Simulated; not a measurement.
# AlN: W on a Al site

What does W on a Al site do to the electrons of AlN? The defect is relaxed in a supercell and its densities are compared with the perfect crystal's.

Method: DFT PBE, scalar-relativistic, plane waves, PAW.

### Step 1. Starting point

It takes space group F-43m (No. 216, cubic). Conventional cell: a = 4.368 Å, b = 4.368 Å, c = 4.368 Å, α = 90.00°, β = 90.00°, γ = 90.00°. Al (site symmetry -43m) is surrounded by 4 N at 1.89 Å. N (site symmetry -43m) has 4 Al at 1.89 Å as nearest neighbours.

As a file:

```
Al N
1.0
     0.00000    6.55198    6.55198
     6.55198    0.00000    6.55198
     6.55198    6.55198    0.00000
Al N
27 27
Direct
  0.00000 0.00000 0.00000
  0.00000 0.00000 0.33333
  0.00000 0.00000 0.66667
  0.00000 0.33333 0.00000
  0.00000 0.33333 0.33333
  0.00000 0.33333 0.66667
  0.00000 0.66667 0.00000
  0.00000 0.66667 0.33333
  0.00000 0.66667 0.66667
  0.33333 0.00000 0.00000
  0.33333 0.00000 0.33333
  0.33333 0.00000 0.66667
  0.33333 0.33333 0.00000
  0.33333 0.33333 0.33333
  0.33333 0.33333 0.66667
  0.33333 0.66667 0.00000
  0.33333 0.66667 0.33333
  0.33333 0.66667 0.66667
  0.66667 0.00000 0.00000
  0.66667 0.00000 0.33333
  0.66667 0.00000 0.66667
  0.66667 0.33333 0.00000
  0.66667 0.33333 0.33333
  0.66667 0.33333 0.66667
  0.66667 0.66667 0.00000
  0.66667 0.66667 0.33333
  0.66667 0.66667 0.66667
  0.25000 0.25000 0.25000
  0.25000 0.25000 0.58333
  0.25000 0.25000 0.91667
  0.25000 0.58333 0.25000
  0.25000 0.58333 0.58333
  0.25000 0.58333 0.91667
  0.25000 0.91667 0.25000
  0.25000 0.91667 0.58333
  0.25000 0.91667 0.91667
  0.58333 0.25000 0.25000
  0.58333 0.25000 0.58333
  0.58333 0.25000 0.91667
  0.58333 0.58333 0.25000
  0.58333 0.58333 0.58333
  0.58333 0.58333 0.91667
  0.58333 0.91667 0.25000
  0.58333 0.91667 0.58333
  0.58333 0.91667 0.91667
  0.91667 0.25000 0.25000
  0.91667 0.25000 0.58333
  0.91667 0.25000 0.91667
  0.91667 0.58333 0.25000
  0.91667 0.58333 0.58333
  0.91667 0.58333 0.91667
  0.91667 0.91667 0.25000
  0.91667 0.91667 0.58333
  0.91667 0.91667 0.91667
```

The runs take a perfect supercell of 54 atoms; the defect goes to fractional position (0.000, 0.000, 0.000).

### Step 2. The perfect supercell

Input file input.yaml:

```yaml
crystal:
  lattice:
    - [0.0, 6.551981, 6.551981]
    - [6.551981, 0.0, 6.551981]
    - [6.551981, 6.551981, 0.0]
  atoms:
    - { symbol: Al, position: [0.0, 0.0, 0.0] }
    - { symbol: Al, position: [0.0, 0.0, 0.333333] }
    - { symbol: Al, position: [0.0, 0.0, 0.666667] }
    - { symbol: Al, position: [0.0, 0.333333, 0.0] }
    - { symbol: Al, position: [0.0, 0.333333, 0.333333] }
    - { symbol: Al, position: [0.0, 0.333333, 0.666667] }
    - { symbol: Al, position: [0.0, 0.666667, 0.0] }
    - { symbol: Al, position: [0.0, 0.666667, 0.333333] }
    - { symbol: Al, position: [0.0, 0.666667, 0.666667] }
    - { symbol: Al, position: [0.333333, 0.0, 0.0] }
    - { symbol: Al, position: [0.333333, 0.0, 0.333333] }
    - { symbol: Al, position: [0.333333, 0.0, 0.666667] }
    - { symbol: Al, position: [0.333333, 0.333333, 0.0] }
    - { symbol: Al, position: [0.333333, 0.333333, 0.333333] }
    - { symbol: Al, position: [0.333333, 0.333333, 0.666667] }
    - { symbol: Al, position: [0.333333, 0.666667, 0.0] }
    - { symbol: Al, position: [0.333333, 0.666667, 0.333333] }
    - { symbol: Al, position: [0.333333, 0.666667, 0.666667] }
    - { symbol: Al, position: [0.666667, 0.0, 0.0] }
    - { symbol: Al, position: [0.666667, 0.0, 0.333333] }
    - { symbol: Al, position: [0.666667, 0.0, 0.666667] }
    - { symbol: Al, position: [0.666667, 0.333333, 0.0] }
    - { symbol: Al, position: [0.666667, 0.333333, 0.333333] }
    - { symbol: Al, position: [0.666667, 0.333333, 0.666667] }
    - { symbol: Al, position: [0.666667, 0.666667, 0.0] }
    - { symbol: Al, position: [0.666667, 0.666667, 0.333333] }
    - { symbol: Al, position: [0.666667, 0.666667, 0.666667] }
    - { symbol: "N", position: [0.25, 0.25, 0.25] }
    - { symbol: "N", position: [0.25, 0.25, 0.583333] }
    - { symbol: "N", position: [0.25, 0.25, 0.916667] }
    - { symbol: "N", position: [0.25, 0.583333, 0.25] }
    - { symbol: "N", position: [0.25, 0.583333, 0.583333] }
    - { symbol: "N", position: [0.25, 0.583333, 0.916667] }
    - { symbol: "N", position: [0.25, 0.916667, 0.25] }
    - { symbol: "N", position: [0.25, 0.916667, 0.583333] }
    - { symbol: "N", position: [0.25, 0.916667, 0.916667] }
    - { symbol: "N", position: [0.583333, 0.25, 0.25] }
    - { symbol: "N", position: [0.583333, 0.25, 0.583333] }
    - { symbol: "N", position: [0.583333, 0.25, 0.916667] }
    - { symbol: "N", position: [0.583333, 0.583333, 0.25] }
    - { symbol: "N", position: [0.583333, 0.583333, 0.583333] }
    - { symbol: "N", position: [0.583333, 0.583333, 0.916667] }
    - { symbol: "N", position: [0.583333, 0.916667, 0.25] }
    - { symbol: "N", position: [0.583333, 0.916667, 0.583333] }
    - { symbol: "N", position: [0.583333, 0.916667, 0.916667] }
    - { symbol: "N", position: [0.916667, 0.25, 0.25] }
    - { symbol: "N", position: [0.916667, 0.25, 0.583333] }
    - { symbol: "N", position: [0.916667, 0.25, 0.916667] }
    - { symbol: "N", position: [0.916667, 0.583333, 0.25] }
    - { symbol: "N", position: [0.916667, 0.583333, 0.583333] }
    - { symbol: "N", position: [0.916667, 0.583333, 0.916667] }
    - { symbol: "N", position: [0.916667, 0.916667, 0.25] }
    - { symbol: "N", position: [0.916667, 0.916667, 0.583333] }
    - { symbol: "N", position: [0.916667, 0.916667, 0.916667] }
basis:
  ecutwfc: 420
  fft_grid_basis: typed
kpoints:
  mp_grid: { grid: [2, 2, 2] }
hamiltonian:
  xc: pbe
  pseudopotentials: { kind: paw }
scf:
  occupations: { method: gaussian, width: 0.05 }
output:
  forces: true
  stress: false
  eigenvalues: true
  bader: false
  write_density: true
  volumetric_format: npy
```

The run is started by

```sh
dft run input.yaml --threads 4 --pin off --max-ram 10240MiB --backend cpu --events-out ev --progress --plain --runs-dir out
```

The program printed, shortened:

```text
Warning: the atoms were moved onto the symmetric positions of the space group found under crystal.symmetry.tolerance 1.0e-5 (fractional; no operation is sought that the atoms, as they stand in a round, miss by more than twice it, and no atom is moved by as much as it), and the run uses [...]
Warning: RAYON_NUM_THREADS=4 ignored (pool sized by the plan → 4); use --threads N
[...]
Pseudopotentials: kind: paw
Pseudopotential: Al, paw, valence charge 3, recommended cutoff 420 eV (normal), Al.paw
Pseudopotential: N, paw, valence charge 5, recommended cutoff 420 eV (normal), N.paw
Functional definition: PBE
[...]
Crystal: 54 atoms, lattice volume = 562.533 Å³
Basis set: ecut = 420 eV, 10969 PW (Γ), exchange–correlation on 128×128×128 points (8 copies of the dense FFT grid, shifted against one another)
[...]
k-points: 3 of 8
[...]
SCF iter   1: F=—  HF=-24953.442006 eV  |F-HF|=—  |Δ(HF+E_count)|=         —  Δρ=7.39e-4  dr2=9.72e-4  ethr=1.77e-3  ⟨swp⟩=5.0  Hψ=1990  notcnv=0  defer=85
[...]
SCF iter   6: F=-24953.444190 eV  HF=-24953.444190 eV  |F-HF|=8.95e-9  |Δ(HF+E_count)|=   5.87e-8  Δρ=2.33e-6  dr2=1.89e-8  ethr=4.63e-11  ⟨swp⟩=7.7  Hψ=1372  notcnv=0
[...]
SCF converged after 6 iterations
Free energy (F): -24953.444190 eV
[...]
E sigma→0 (E₀):  -24953.444190 eV
Fermi energy:    8.634988 eV
[...]
--- Forces (eV/Å), atoms counted from 1 ---
  atom   1  Al    -0.00000000     0.00000000    -0.00000000
  atom   2  Al    -0.00000000     0.00000000    -0.00000000
  atom   3  Al    -0.00000000     0.00000000    -0.00000000
  atom   4  Al    -0.00000000     0.00000000    -0.00000000
  atom   5  Al    -0.00000000     0.00000000    -0.00000000
  atom   6  Al    -0.00000000     0.00000000    -0.00000000
  atom   7  Al    -0.00000000     0.00000000     0.00000000
  atom   8  Al    -0.00000000     0.00000000     0.00000000
[...]
--- Band table (eV) ---
[...]
```

It took 1.9 s on 4 threads of Intel Xeon 6975P-C (Granite Rapids), shared host; peak memory 1.6 GiB.

### Step 3. Relaxing the defect cell


Input file input.yaml:

```yaml
crystal:
  lattice:
    - [0.0, 6.551981, 6.551981]
    - [6.551981, 0.0, 6.551981]
    - [6.551981, 6.551981, 0.0]
  atoms:
    - { symbol: W, position: [-0.0004044407, 0.0012279339, -0.0032437337], spin: 0.5 }
    - { symbol: Al, position: [-0.0041253142, 0.0010286372, 0.3321894295] }
    - { symbol: Al, position: [0.0016266474, 0.0003874625, 0.6624715259] }
    - { symbol: Al, position: [0.0059887656, 0.3327682665, -0.0049741992] }
    - { symbol: Al, position: [0.0, 0.333333, 0.333333] }
    - { symbol: Al, position: [-0.0008210689, 0.3340896906, 0.6633786217] }
    - { symbol: Al, position: [-0.0045943385, 0.6738161904, -0.0011491585] }
    - { symbol: Al, position: [0.0013545043, 0.6625149117, 0.3329999687] }
    - { symbol: Al, position: [0.0, 0.666667, 0.666667] }
    - { symbol: Al, position: [0.3397588897, -0.000958568, 0.0006076402] }
    - { symbol: Al, position: [0.333333, 0.0, 0.333333] }
    - { symbol: Al, position: [0.328466714, 0.0017685771, 0.6662751918] }
    - { symbol: Al, position: [0.333333, 0.333333, 0.0] }
    - { symbol: Al, position: [0.333333, 0.333333, 0.333333] }
    - { symbol: Al, position: [0.333333, 0.333333, 0.666667] }
    - { symbol: Al, position: [0.3239182442, 0.6750400152, -0.003716876] }
    - { symbol: Al, position: [0.333333, 0.666667, 0.333333] }
    - { symbol: Al, position: [0.333333, 0.666667, 0.666667] }
    - { symbol: Al, position: [0.6696083725, -0.0043963643, -0.0009965781] }
    - { symbol: Al, position: [0.6683169374, 0.0013925971, 0.3288385976] }
    - { symbol: Al, position: [0.666667, 0.0, 0.666667] }
    - { symbol: Al, position: [0.6590497332, 0.3333735297, 0.0033347153] }
    - { symbol: Al, position: [0.666667, 0.333333, 0.333333] }
    - { symbol: Al, position: [0.666667, 0.333333, 0.666667] }
    - { symbol: Al, position: [0.666667, 0.666667, 0.0] }
    - { symbol: Al, position: [0.666667, 0.666667, 0.333333] }
    - { symbol: Al, position: [0.666667, 0.666667, 0.666667] }
    - { symbol: "N", position: [0.25, 0.25, 0.25] }
    - { symbol: "N", position: [0.25, 0.25, 0.583333] }
    - { symbol: "N", position: [0.25, 0.25, 0.916667] }
    - { symbol: "N", position: [0.25, 0.583333, 0.25] }
    - { symbol: "N", position: [0.25, 0.583333, 0.583333] }
    - { symbol: "N", position: [0.25, 0.583333, 0.916667] }
    - { symbol: "N", position: [0.25, 0.916667, 0.25] }
    - { symbol: "N", position: [0.25, 0.916667, 0.583333] }
    - { symbol: "N", position: [0.2512327051, 0.9184972616, 0.9117698692], spin: 0.5 }
    - { symbol: "N", position: [0.583333, 0.25, 0.25] }
    - { symbol: "N", position: [0.583333, 0.25, 0.583333] }
    - { symbol: "N", position: [0.583333, 0.25, 0.916667] }
    - { symbol: "N", position: [0.583333, 0.583333, 0.25] }
    - { symbol: "N", position: [0.583333, 0.583333, 0.583333] }
    - { symbol: "N", position: [0.583333, 0.583333, 0.916667] }
    - { symbol: "N", position: [0.583333, 0.916667, 0.25] }
    - { symbol: "N", position: [0.583333, 0.916667, 0.583333] }
    - { symbol: "N", position: [0.583333, 0.916667, 0.916667] }
    - { symbol: "N", position: [0.916667, 0.25, 0.25] }
    - { symbol: "N", position: [0.916667, 0.25, 0.583333] }
    - { symbol: "N", position: [0.91297234, 0.2528391415, 0.9145811805], spin: 0.5 }
    - { symbol: "N", position: [0.916667, 0.583333, 0.25] }
    - { symbol: "N", position: [0.916667, 0.583333, 0.583333] }
    - { symbol: "N", position: [0.916667, 0.583333, 0.916667] }
    - { symbol: "N", position: [0.9186675247, 0.9154185049, 0.2498942103], spin: 0.5 }
    - { symbol: "N", position: [0.916667, 0.916667, 0.583333] }
    - { symbol: "N", position: [0.9265490486, 0.9197470625, 0.9121276799], spin: 0.5 }
magnetization:
  spin_polarized: true
basis:
  ecutwfc: 420
  fft_grid_basis: typed
kpoints:
  mp_grid: { grid: [2, 2, 2] }
hamiltonian:
  xc: pbe
  pseudopotentials: { kind: paw }
scf:
  occupations: { method: gaussian, width: 0.05 }
output:
  forces: true
  stress: false
  eigenvalues: false
  bader: false
  write_density: false
  volumetric_format: npy
  populations: true
relax:
  adjacent_minimum: "off"
  max_steps: 25
  f_tol: 0.05
```

The run is started by

```sh
dft run input.yaml --threads 4 --pin off --max-ram 10240MiB --backend cpu --events-out ev --progress --plain --runs-dir out
```

The program printed:

```text
settings of this run that can trade accuracy for cost: output.eigenvalues: false. Do not mix this run's numbers with those of runs without the same settings; the input reference describes each key
Warning: RAYON_NUM_THREADS=4 ignored (pool sized by the plan → 4); use --threads N
Engine: dft, x86_64-unknown-linux-gnu
[... 1 set-up line as earlier in the session ...]
Pseudopotential: W, paw, valence charge 14, recommended cutoff 420 eV (normal), W.paw
[... 3 set-up lines as earlier in the session ...]
  parameter kappa = 0.804
  parameter beta = 0.06672455060314922
  exchange = pbe_x(kappa = kappa, mu = beta*pi^2/3)
  correlation = pbe_c(beta = beta)
Crystal: 54 atoms, lattice volume = 562.533 Å³
Basis set: ecut = 420 eV, 10969 PW (Γ), exchange–correlation on 128×128×128 points (8 copies of the dense FFT grid, shifted against one another)
Bands: 169, of which v1, the nominal top of the filled ones, is band 114 counted from 1 (113 counted from 0)
Symmetry: 1 space group operations
Space group: P1 (ITA 1), of the structure as read, at distance tolerance 8.3e-5 Å
Magnetic group: BNS 1.1 (UNI 1), of the structure as read, at distance tolerance 8.3e-5 Å
k-points: 8
Non-local potential: W, projectors of the file, l = 0: 3, l = 1: 2, l = 2: 2, l = 3: 1
Non-local potential: Al, projectors of the file, l = 0: 2, l = 1: 2, l = 2: 1
Non-local potential: N, projectors of the file, l = 0: 2, l = 1: 2, l = 2: 1
PAW form: soft (Blöchl's): semilocal exchange-correlation on the pseudo side does not see the compensation charge
PAW one-centre angular grid: W, 590 points (default); XC on 64 Gauss nodes
PAW one-centre angular grid: Al, 110 points (default); XC on 64 Gauss nodes
PAW one-centre angular grid: N, 110 points (default); XC on 64 Gauss nodes
Initial density: superposition of atomic densities (chi_scale 0.1, normalization cell, long waves kept (reshape's long-wave potential 0.03 eV rms))
Starting moments: Σ|m| = 2.5 μB on 5 of 54 sites
Initial wavefunctions: pseudopotential atomic-orbital guess
Functional: x = pbe(κ = 0.804, μ = 0.2195149727645171), c = pbe(β = 0.06672455060314922)
SCF iter   1: F=—  HF=-34805.917084 eV  |F-HF|=—  |Δ(HF+E_count)|=         —  Δρ=6.80e-2 (↑6.68e-2 ↓6.80e-2)  dr2=1.31e2  dr2_m=3.61e-1  M=0.994 μB ∫|m|=1.030 μB  β_m=0.30  ethr=3.10e-3  ⟨swp⟩=5.2  Hψ=10489  notcnv=0  defer=448
Mixer restart at iter 1: flushing history
preconditioner: auto → Kerker (q_TF=auto, 2.345 Å⁻¹)  [metal: Δε(μ)=0.014 eV  Ē_g=14.048 eV  σ=0.050 eV  W_gap=0.16  n_scr=112 (ndim 8)  ℏωp=23.2 eV  f_vac=0.000  D(μ)=14.00/eV (n_scr^D=88)]
spin=Collinear: Kerker preconditioning applied to the charge; magnetization (m = ρ↑ − ρ↓) channel mixes plain (no charge-response kernel on spin).
SCF iter   2: F=—  HF=-34790.126012 eV  |F-HF|=—  |Δ(HF+E_count)|=    1.58e1  Δρ=3.87e-2 (↑3.66e-2 ↓3.87e-2)  dr2=4.29e1  dr2_m=1.89e-1  M=1.188 μB ∫|m|=1.201 μB  β_m=0.48  ethr=3.10e-3  ⟨swp⟩=2.1  Hψ=4954  notcnv=0  defer=752
SCF iter   3: F=—  HF=-34791.405993 eV  |F-HF|=—  |Δ(HF+E_count)|=    1.28e0  Δρ=1.56e-2 (↑1.48e-2 ↓1.56e-2)  dr2=3.60e0  dr2_m=4.69e-2  M=1.340 μB ∫|m|=1.355 μB  β_m=0.74  ethr=3.10e-3  ⟨swp⟩=2.7  Hψ=5009  notcnv=0  defer=750
SCF iter   4: F=—  HF=-34792.916355 eV  |F-HF|=—  |Δ(HF+E_count)|=    1.51e0  Δρ=4.55e-3 (↑4.55e-3 ↓3.19e-3)  dr2=2.44e-1  dr2_m=3.22e-2  M=1.810 μB ∫|m|=1.822 μB  β_m=0.87  ethr=1.58e-3  ⟨swp⟩=2.2  Hψ=4936  notcnv=0  defer=775
SCF iter   5: F=—  HF=-34793.147836 eV  |F-HF|=—  |Δ(HF+E_count)|=         —  Δρ=2.43e-3 (↑2.43e-3 ↓2.01e-3)  dr2=2.73e-2  dr2_m=2.05e-2  M=2.250 μB ∫|m|=2.310 μB  β_m=0.87  ethr=1.07e-4  ⟨swp⟩=2.5  Hψ=4640  notcnv=0  defer=775
Mixer restart at iter 5: flushing history
SCF iter   6: F=—  HF=-34793.146478 eV  |F-HF|=—  |Δ(HF+E_count)|=   1.36e-3  Δρ=6.80e-4 (↑6.80e-4 ↓6.31e-4)  dr2=6.89e-3  dr2_m=8.88e-4  M=2.250 μB ∫|m|=2.332 μB  β_m=0.91  ethr=1.20e-5  ⟨swp⟩=2.1  Hψ=4586  notcnv=0  defer=774
[... 121 lines left out ...]
    - { symbol: Al, position: [0.6665180405483694, 0.6669374541188801, 0.6659392260852964] }
    - { symbol: N, position: [0.24999326220914667, 0.25033150207405597, 0.24936036117357546] }
    - { symbol: N, position: [0.2501414304189398, 0.25051929887771635, 0.5824798038460426] }
    - { symbol: N, position: [0.2501226598923286, 0.25049246559195326, 0.9159090466758688] }
    - { symbol: N, position: [0.2501656998299902, 0.5834263120142105, 0.24957122347790267] }
    - { symbol: N, position: [0.24976418208767387, 0.5837302129119266, 0.5827610974361972] }
    - { symbol: N, position: [0.2501394254975215, 0.5834397215611831, 0.9158751922896471] }
    - { symbol: N, position: [0.2501580173759944, 0.9168670439926808, 0.24952681006915267] }
    - { symbol: N, position: [0.2501566890780101, 0.9168517773881513, 0.5824712588686474] }
    - { symbol: N, position: [0.2648852903235669, 0.9120199453196048, 0.9110731747210583] }
    - { symbol: N, position: [0.5830756285263461, 0.2505271680585279, 0.24955122238435978] }
    - { symbol: N, position: [0.5833678136891558, 0.25014568565351397, 0.5827435449379337] }
    - { symbol: N, position: [0.5830713044772771, 0.2505154174952706, 0.9158766325644822] }
    - { symbol: N, position: [0.5833784159117343, 0.5837265598845125, 0.24915954736182178] }
    - { symbol: N, position: [0.5833621131716028, 0.5837225002293168, 0.5827424059116691] }
    - { symbol: N, position: [0.5835618462902215, 0.5840277155098827, 0.9156798633875316] }
    - { symbol: N, position: [0.5831144593177373, 0.9168400573666218, 0.24952683198258652] }
    - { symbol: N, position: [0.5836113065068672, 0.9166810218057159, 0.5830012476740668] }
    - { symbol: N, position: [0.5836073286658529, 0.9166786652974078, 0.9156591915876772] }
    - { symbol: N, position: [0.9165378019562544, 0.2505029113395132, 0.2494965629425867] }
    - { symbol: N, position: [0.9165125689970489, 0.2505161366838645, 0.5824560703016621] }
    - { symbol: N, position: [0.9115807570503869, 0.26542908003104637, 0.9110151298640968] }
    - { symbol: N, position: [0.9164970553712986, 0.5834671792192863, 0.2495248176996656] }
    - { symbol: N, position: [0.9162575859974906, 0.5840449676981747, 0.5829919715442513] }
    - { symbol: N, position: [0.916249845442754, 0.5840500297863026, 0.9156531371095787] }
    - { symbol: N, position: [0.9116938900358531, 0.912058468157966, 0.26426029973030307] }
    - { symbol: N, position: [0.9162708354606854, 0.9166901273367167, 0.5829907578691689] }
    - { symbol: N, position: [0.9115736411586713, 0.9119370928082887, 0.9109156445108216] }
--- Löwdin populations: 54 sites ---
  site symbol       q [e]    m [muB]
     0      W     12.9058     1.7718
     1     Al      1.9527     0.0178
     2     Al      1.9530     0.0180
     3     Al      1.9528     0.0178
     4     Al      1.9357     0.0013
     5     Al      1.9531     0.0181
     6     Al      1.9530     0.0180
     7     Al      1.9530     0.0181
     8     Al      1.9219     0.0020
     9     Al      1.9527     0.0178
    10     Al      1.9357     0.0013
    11     Al      1.9530     0.0181
    12     Al      1.9357     0.0013
    13     Al      1.9356     0.0013
    14     Al      1.9284     0.0006
    15     Al      1.9530     0.0181
    16     Al      1.9284     0.0006
    17     Al      1.9284     0.0006
    18     Al      1.9530     0.0181
    19     Al      1.9530     0.0182
    20     Al      1.9218     0.0020
    21     Al      1.9531     0.0182
    22     Al      1.9284     0.0006
    23     Al      1.9284     0.0006
    24     Al      1.9218     0.0020
    25     Al      1.9283     0.0006
    26     Al      1.9219     0.0020
    27      N      6.0143     0.0016
    28      N      6.0150     0.0007
    29      N      6.0150     0.0007
    30      N      6.0151     0.0007
    31      N      6.0148     0.0007
    32      N      6.0150     0.0007
    33      N      6.0151     0.0007
    34      N      6.0150     0.0007
    35      N      5.8811     0.0338
    36      N      6.0150     0.0007
    37      N      6.0148     0.0007
    38      N      6.0150     0.0007
    39      N      6.0148     0.0006
    40      N      6.0149     0.0006
    41      N      6.0235     0.0062
    42      N      6.0150     0.0007
    43      N      6.0235     0.0062
    44      N      6.0236     0.0061
    45      N      6.0150     0.0007
    46      N      6.0149     0.0007
    47      N      5.8808     0.0334
    48      N      6.0150     0.0007
    49      N      6.0235     0.0062
    50      N      6.0236     0.0060
    51      N      5.8810     0.0337
    52      N      6.0236     0.0061
    53      N      5.8803     0.0331
  spilling = 0.007667 (of n_electrons = 227.000000)
settings of this run that can trade accuracy for cost: output.eigenvalues: false. Do not mix this run's numbers with those of runs without the same settings; the input reference describes each key
```

Run time: 90 s. Hardware: 4 threads of Intel Xeon 6975P-C (Granite Rapids), shared host; peak memory 2.9 GiB.

```csv
step,energy from step 1 (eV),largest force component (eV/Å)
1,0.000,3.548
2,-1.170,1.171
3,-1.346,0.057
4,-1.346,0.058
5,-1.347,0.005
```

(Continued in part 2 of 4.)
